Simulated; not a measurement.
# C8H18O: one molecule under many settings, part 2 of 2

Gaussian basis; the settings change from run to run.

## 7. CAM-B3LYP/aug-pcseg-2

Set apart from the defaults: density fitting with cc-pVTZ-jkfit, D4 dispersion, the search for lower states set to light.

The input, in.yaml:

```yaml
crystal:
  periodic: [false, false, false]
  atoms:
    - {symbol: C, position_ang: [-2.192694, -2.617544, -0.987499]}
    - {symbol: C, position_ang: [-2.451335, -1.307045, -1.713584]}
    - {symbol: C, position_ang: [-2.122963, -0.066351, -0.893074]}
    - {symbol: C, position_ang: [-0.649285, 0.092012, -0.553358]}
    - {symbol: C, position_ang: [-0.355232, 1.374473, 0.209738]}
    - {symbol: C, position_ang: [1.120683, 1.613667, 0.496828]}
    - {symbol: C, position_ang: [1.742256, 0.613559, 1.458576]}
    - {symbol: C, position_ang: [3.211679, 0.875339, 1.729020]}
    - {symbol: O, position_ang: [4.017628, 0.782548, 0.570786]}
    - {symbol: H, position_ang: [-1.134665, -2.749428, -0.749613]}
    - {symbol: H, position_ang: [-2.499473, -3.473101, -1.593604]}
    - {symbol: H, position_ang: [-2.750348, -2.660434, -0.047056]}
    - {symbol: H, position_ang: [-3.504574, -1.265105, -2.010216]}
    - {symbol: H, position_ang: [-1.873931, -1.284361, -2.645501]}
    - {symbol: H, position_ang: [-2.707314, -0.082990, 0.035991]}
    - {symbol: H, position_ang: [-2.454634, 0.822653, -1.442015]}
    - {symbol: H, position_ang: [-0.061860, 0.082612, -1.481087]}
    - {symbol: H, position_ang: [-0.312496, -0.770897, 0.029409]}
    - {symbol: H, position_ang: [-0.745105, 2.221341, -0.366657]}
    - {symbol: H, position_ang: [-0.915856, 1.369510, 1.153456]}
    - {symbol: H, position_ang: [1.246387, 2.619080, 0.915250]}
    - {symbol: H, position_ang: [1.684345, 1.605777, -0.441888]}
    - {symbol: H, position_ang: [1.633270, -0.408225, 1.073594]}
    - {symbol: H, position_ang: [1.204866, 0.634512, 2.415051]}
    - {symbol: H, position_ang: [3.348805, 1.895881, 2.098084]}
    - {symbol: H, position_ang: [3.575980, 0.194760, 2.511055]}
    - {symbol: H, position_ang: [3.945866, -0.112250, 0.228328]}
basis:
  gaussian: {orbitals: aug-pcseg-2, fitting: {mean_field: cc-pVTZ-jkfit}}
hamiltonian: {xc: {name: CAM-B3LYP}, dispersion: d4}
scf: {lower_state_search: light}
output: {forces: true}
```

Launch:

```bash
> dft run in.yaml --threads 5 --pin off --events-out ev --progress --plain --max-ram 66560MiB --backend cuda --devices 0, --max-vram 37GiB
```

The log of the run, shortened:

```text
Functional definition: CAM-B3LYP
  name "CAM-B3LYP"
  cite "Yanai, Tew & Handy, Chem. Phys. Lett. 393, 51 (2004) doi:10.1016/j.cplett.2004.06.011"
  cite "Iikura, Tsuneda, Yanai & Hirao, J. Chem. Phys. 115, 3540 (2001) doi:10.1063/1.1383587"
  cite "Becke, Phys. Rev. A 38, 3098 (1988) doi:10.1103/PhysRevA.38.3098"
  cite "Lee, Yang & Parr, Phys. Rev. B 37, 785 (1988) doi:10.1103/PhysRevB.37.785"
  cite "Vosko, Wilk & Nusair, Can. J. Phys. 58, 1200 (1980) doi:10.1139/p80-159"
[...]
  # Exact exchange under (alpha + beta erf(omega r))/r, Becke's under what is left of 1/r.
[...]
1251 factors; integrals over basis functions are off by at most 7.8e-1 eV
1251 factors; integrals over basis functions are off by at most 7.1e-3 eV
[...]
Atom 17 at    -0.312496    -0.770897     0.029409 Å, force    -0.039803     0.099246    -0.066485 eV/Å
Atom 18 at    -0.745105     2.221341    -0.366657 Å, force     0.041612    -0.084571     0.060031 eV/Å
Atom 19 at    -0.915856     1.369510     1.153456 Å, force     0.055752     0.000839    -0.089854 eV/Å
Atom 20 at     1.246387     2.619080     0.915250 Å, force    -0.012351    -0.098970    -0.041579 eV/Å
Atom 21 at     1.684345     1.605777    -0.441888 Å, force    -0.069851     0.005679     0.091660 eV/Å
Atom 22 at     1.633270    -0.408225     1.073594 Å, force     0.018659     0.107097     0.038945 eV/Å
Atom 23 at     1.204866     0.634512     2.415051 Å, force     0.061528     0.000519    -0.092306 eV/Å
Atom 24 at     3.348805     1.895881     2.098084 Å, force    -0.012437    -0.110503    -0.034671 eV/Å
Atom 25 at     3.575980     0.194760     2.511055 Å, force    -0.020495     0.078125    -0.111537 eV/Å
Atom 26 at     3.945866    -0.112250     0.228328 Å, force     0.070532     0.077963    -0.041752 eV/Å
Dipole moment:    -0.235343    -0.227915     0.105623 e Å
```

Wall time 16 s (1 × H100 (card shared with other runs) with 5 threads of AMD EPYC 7R13, shared host).

Largest force 0.342 eV/Å, dipole 1.65 D.

## 8. B97/cc-pVTZ-DK

in.yaml, as its differences from that of step 7:

```diff
@@ -31,5 +31,4 @@
 basis:
-  gaussian: {orbitals: aug-pcseg-2, fitting: {mean_field: cc-pVTZ-jkfit}}
-hamiltonian: {xc: {name: CAM-B3LYP}, dispersion: d4}
-scf: {lower_state_search: light}
+  gaussian: {orbitals: cc-pVTZ-DK}
+hamiltonian: {xc: {name: B97}}
 output: {forces: true}
```

Launched as before.

The log of the run, shortened:

```text
Functional definition: B97
  name "B97"
  cite "Becke, J. Chem. Phys. 107, 8554 (1997) doi:10.1063/1.475007"
[...]
      + integral(e_c_pw_opposite_spin*poly(b97_u_opposite, cos0, cos1, cos2))
2567 factors; their error is unknown
[...]
mean field -10642.12179079 eV, -391.0907623224 hartree, gradient 1.9e-5 eV, S^2 0.000000; 0 other end points of the search recorded, 0 dependent functions left out
[...]
reference -10642.12182895 eV, -391.0907637247 hartree; 37, 37 occupied and 485, 485 virtual orbitals, 2567 factors
Total energy: -10642.12182895 eV, -391.0907637247 hartree
Relativity: scalar
Atom 0 at    -2.192694    -2.617544    -0.987499 Å, force     0.035708    -0.282666     0.116259 eV/Å
Atom 1 at    -2.451335    -1.307045    -1.713584 Å, force    -0.132779     0.004098    -0.291021 eV/Å
[...]
Atom 17 at    -0.312496    -0.770897     0.029409 Å, force     0.004408    -0.001446    -0.002564 eV/Å
Atom 18 at    -0.745105     2.221341    -0.366657 Å, force    -0.010191     0.028822    -0.006493 eV/Å
Atom 19 at    -0.915856     1.369510     1.153456 Å, force    -0.015721     0.012715     0.021586 eV/Å
Atom 20 at     1.246387     2.619080     0.915250 Å, force     0.002273     0.031563     0.004569 eV/Å
Atom 21 at     1.684345     1.605777    -0.441888 Å, force     0.010482     0.010761    -0.013219 eV/Å
Atom 22 at     1.633270    -0.408225     1.073594 Å, force     0.011160    -0.019143     0.009289 eV/Å
Atom 23 at     1.204866     0.634512     2.415051 Å, force    -0.013910    -0.005062     0.030016 eV/Å
Atom 24 at     3.348805     1.895881     2.098084 Å, force     0.015265     0.021901     0.019514 eV/Å
Atom 25 at     3.575980     0.194760     2.511055 Å, force     0.013613    -0.011430     0.038367 eV/Å
Atom 26 at     3.945866    -0.112250     0.228328 Å, force     0.010265    -0.031733    -0.010145 eV/Å
Dipole moment:    -0.198495    -0.221308     0.083412 e Å
```

Run time: 16 s. Hardware: 1 × H100 (card shared with other runs) with 5 threads of AMD EPYC 7R13, shared host.

Largest force 0.350 eV/Å, dipole 1.48 D.

## 9. BHLYP/pcseg-2

in.yaml, as its differences from that of step 8:

```diff
@@ -31,4 +31,4 @@
 basis:
-  gaussian: {orbitals: cc-pVTZ-DK}
-hamiltonian: {xc: {name: B97}}
+  gaussian: {orbitals: pcseg-2}
+hamiltonian: {xc: {name: BHLYP}}
 output: {forces: true}
```

The command is unchanged.

The log of the run, shortened:

```text
Functional definition: BHLYP
  name "BHLYP"
  cite "Becke, J. Chem. Phys. 98, 1372 (1993) doi:10.1063/1.464304"
  cite "Becke, Phys. Rev. A 38, 3098 (1988) doi:10.1103/PhysRevA.38.3098"
  cite "Lee, Yang & Parr, Phys. Rev. B 37, 785 (1988) doi:10.1103/PhysRevB.37.785"
[...]
2594 factors; their error is unknown
[...]
mean field -10634.63188736 eV, -390.8155134482 hartree, gradient 3.7e-5 eV, S^2 0.000000; 0 other end points of the search recorded, 0 dependent functions left out
[...]
reference -10634.63217518 eV, -390.8155240252 hartree; 37, 37 occupied and 485, 485 virtual orbitals, 2594 factors
Total energy: -10634.63217518 eV, -390.8155240252 hartree
Atom 0 at    -2.192694    -2.617544    -0.987499 Å, force     0.045906    -0.257657     0.129037 eV/Å
Atom 1 at    -2.451335    -1.307045    -1.713584 Å, force    -0.115357     0.020552    -0.292717 eV/Å
[...]
Atom 17 at    -0.312496    -0.770897     0.029409 Å, force    -0.113088     0.280101    -0.186294 eV/Å
Atom 18 at    -0.745105     2.221341    -0.366657 Å, force     0.125499    -0.249317     0.174516 eV/Å
Atom 19 at    -0.915856     1.369510     1.153456 Å, force     0.168611     0.004532    -0.276953 eV/Å
Atom 20 at     1.246387     2.619080     0.915250 Å, force    -0.043920    -0.297358    -0.123257 eV/Å
Atom 21 at     1.684345     1.605777    -0.441888 Å, force    -0.186579     0.009822     0.284610 eV/Å
Atom 22 at     1.633270    -0.408225     1.073594 Å, force     0.044148     0.314446     0.116140 eV/Å
Atom 23 at     1.204866     0.634512     2.415051 Å, force     0.174326     0.000270    -0.279781 eV/Å
Atom 24 at     3.348805     1.895881     2.098084 Å, force    -0.040110    -0.342180    -0.115336 eV/Å
Atom 25 at     3.575980     0.194760     2.511055 Å, force    -0.096698     0.222105    -0.294744 eV/Å
Atom 26 at     3.945866    -0.112250     0.228328 Å, force     0.113040     0.585611     0.155549 eV/Å
Dipole moment:    -0.236297    -0.235352     0.107598 e Å
```

Run time: 16 s. Hardware: 1 × H100 (card shared with other runs) with 5 threads of AMD EPYC 7R13, shared host.

Largest force 0.705 eV/Å, dipole 1.68 D.

## 10. B97M-V/def2-SVP

Options: density fitting with cc-pVTZ-jkfit, a grid of angular degree 11.

in.yaml, as its differences from that of step 9:

```diff
@@ -31,4 +31,4 @@
 basis:
-  gaussian: {orbitals: pcseg-2}
-hamiltonian: {xc: {name: BHLYP}}
+  gaussian: {orbitals: def2-SVP, fitting: {mean_field: cc-pVTZ-jkfit}, final_grid: {core_spheres: 5, valence_spheres: 4, degree: 11}}
+hamiltonian: {xc: {name: B97M-V}}
 output: {forces: true}
```

Launch:

```bash
> dft run in.yaml --threads 5 --pin off --events-out ev --progress --plain --max-ram 66560MiB --backend cpu
```

The log of the run, shortened:

```text
Functional definition: B97M-V
  name "B97M-V"
  cite "Mardirossian & Head-Gordon, J. Chem. Phys. 142, 074111 (2015) doi:10.1063/1.4907719"
  cite "Becke, J. Chem. Phys. 107, 8554 (1997) doi:10.1063/1.475007"
  cite "Vydrov & Van Voorhis, J. Chem. Phys. 133, 244103 (2010) doi:10.1063/1.3521275"
  # Of w^i u^j: cxij and so on, Table III.
[...]
  gx(w, u) = cx00 + cx01*u + cx02*u^2 + (cx10 + cx11*u)*w
  gss(w, u) = css00 + css02*u^2 + css10*w + (css32*w^3 + css42*w^4)*u^2
  gos(w, u) = cos00 + cos01*u + cos03*u^3 + cos10*w + cos32*w^3*u^2
[...]
      + integral(e_c_pw_mod_opposite_spin*gos(b97_w_opposite, b97_u_opposite)) + vv10(b, c)
1251 factors; integrals over basis functions are off by at most 1.1e-1 eV
[...]
mean field -10628.64499103 eV, -390.5954990659 hartree, gradient 1.3e-5 eV, S^2 0.000000; 0 other end points of the search recorded, 0 dependent functions left out
[...]
Atom 17 at    -0.312496    -0.770897     0.029409 Å, force     0.096238    -0.030731     0.085261 eV/Å
Atom 18 at    -0.745105     2.221341    -0.366657 Å, force    -0.103517     0.019147    -0.032284 eV/Å
Atom 19 at    -0.915856     1.369510     1.153456 Å, force    -0.080392    -0.015020     0.050596 eV/Å
Atom 20 at     1.246387     2.619080     0.915250 Å, force     0.073882     0.088264     0.049686 eV/Å
Atom 21 at     1.684345     1.605777    -0.441888 Å, force     0.104584     0.027714    -0.035636 eV/Å
Atom 22 at     1.633270    -0.408225     1.073594 Å, force     0.014492    -0.079796    -0.067162 eV/Å
Atom 23 at     1.204866     0.634512     2.415051 Å, force    -0.062507    -0.099525     0.032408 eV/Å
Atom 24 at     3.348805     1.895881     2.098084 Å, force     0.119140     0.021059     0.023168 eV/Å
Atom 25 at     3.575980     0.194760     2.511055 Å, force     0.000721    -0.077256     0.176123 eV/Å
Atom 26 at     3.945866    -0.112250     0.228328 Å, force     0.042401    -0.135379    -0.096186 eV/Å
Dipole moment:    -0.191074    -0.240356     0.081434 e Å
```

It took 9.1 s on 5 threads of AMD EPYC 7R13, shared host.

Largest force 0.516 eV/Å, dipole 1.53 D.

## 11. All runs side by side

| level | charge | multiplicity | geometry | functions | energy (eV) | time |
| --- | --- | --- | --- | --- | --- | --- |
| PBE/def2-mTZVPP | -1 | 2 | shaken | 266 | -10618.622 | 26 s |
| rPW86-PBE/def2-TZVPD | 0 | 1 | relaxed | 498 | -10665.149 | 11 s |
| BLYP/def2-mTZVP | 1 | 2 | shaken | 230 | -10624.585 | 26 s |
| rPW86-PBE/def2-TZVP | 1 | 2 | relaxed | 387 | -10648.953 | 43 s |
| PBE0/def2-TZVPP | 0 | 1 | shaken | 531 | -10627.725 | 11 s |
| CAM-B3LYP/aug-pcseg-2 | 0 | 1 | relaxed | 828 | -10636.244 | 16 s |
| B97/cc-pVTZ-DK | 0 | 1 | relaxed | 522 | -10642.122 | 16 s |
| BHLYP/pcseg-2 | 0 | 1 | relaxed | 522 | -10634.632 | 16 s |
| B97M-V/def2-SVP | 0 | 1 | relaxed | 216 | -10628.645 | 9.1 s |

## 12. Results

This closing draws on all 2 parts.

```
                                         quantity                      value
                                             runs                          9
                                         quickest     B97M-V/def2-SVP, 9.1 s
                                          slowest  rPW86-PBE/def2-TZVP, 43 s
spread of total energies, same state and geometry                    36.5 eV
                  dipole, same state and geometry             1.48 to 1.68 D
```

Run time spans a factor of 5, from B97M-V/def2-SVP to rPW86-PBE/def2-TZVP. The jobs differ in tasks and options as well as level. Total energies at one charge and spin differ by 37 eV between levels, so only differences within one level mean anything. At the PBE0-D4/def2-TZVP geometry and in the same state, runs without warnings or point charges leave forces up to 0.87 eV/Å (rPW86-PBE/def2-TZVPD). At that geometry and state the dipole changes by 13 % between the lowest and highest value.
